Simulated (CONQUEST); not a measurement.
InAg:

```xyz
2
Lattice="3.4648 0.0000 0.0000 0.0000 3.4648 0.0000 0.0000 0.0000 3.4648" Properties=species:S:1:pos:R:3 pbc="T T T"
In    1.7324    1.7324    1.7324
Ag    0.0000    0.0000    0.0000
```

The cell comes from a database or a generator and needn't be the stable form of this composition.

```yaml
Program: CONQUEST 1.3
Task: single point
Functional: PBEsol
Potentials_or_basis: PseudoDojo NC PBEsol, DZP, grid cutoff 120 Ha
k_mesh: 8 × 8 × 8
Occupations: fermi-dirac, width 0.05 eV
Spin: no spin polarisation
```

On this cell: pressure -1.4 GPa; largest force zero by symmetry; band gap on the k mesh none (metal or under the smearing width).

The same run follows on a disturbed copy (atoms moved at random, drawn with an rms of 0.05 Å):

```xyz
2
Lattice="3.4648 0.0000 0.0000 0.0000 3.4648 0.0000 0.0000 0.0000 3.4648" Properties=species:S:1:pos:R:3 pbc="T T T"
In    1.7361    1.6857    1.7426
Ag    3.4228    0.0181    3.4571
```

What does the disturbed cell give?

The energy (extrapolated to zero smearing) moves by +3.2 meV/atom; pressure -1.3 GPa; largest force 0.174 eV/Å; band gap on the k mesh none (metal or under the smearing width).

Forces in eV/Å, atoms in the order of the input:
```
In  -0.100  0.136 -0.043
Ag   0.100 -0.136  0.037
```

Stress tensor (GPa, compression positive):
```
-1.27 -0.14  0.03
-0.14 -1.33 -0.08
 0.03 -0.08 -1.25
```

Caveats: the basis of atomic orbitals isn't converged, which shifts pressures, moduli and gaps.

Timing: of two timed runs behind this (PBEsol single point), the shorter took 79 s of wall time and the longer 82 s, on one thread of Intel Xeon Platinum 8488C (Sapphire Rapids). Launch command: `OMP_NUM_THREADS=1 Conquest`. The hosts were shared with other jobs.
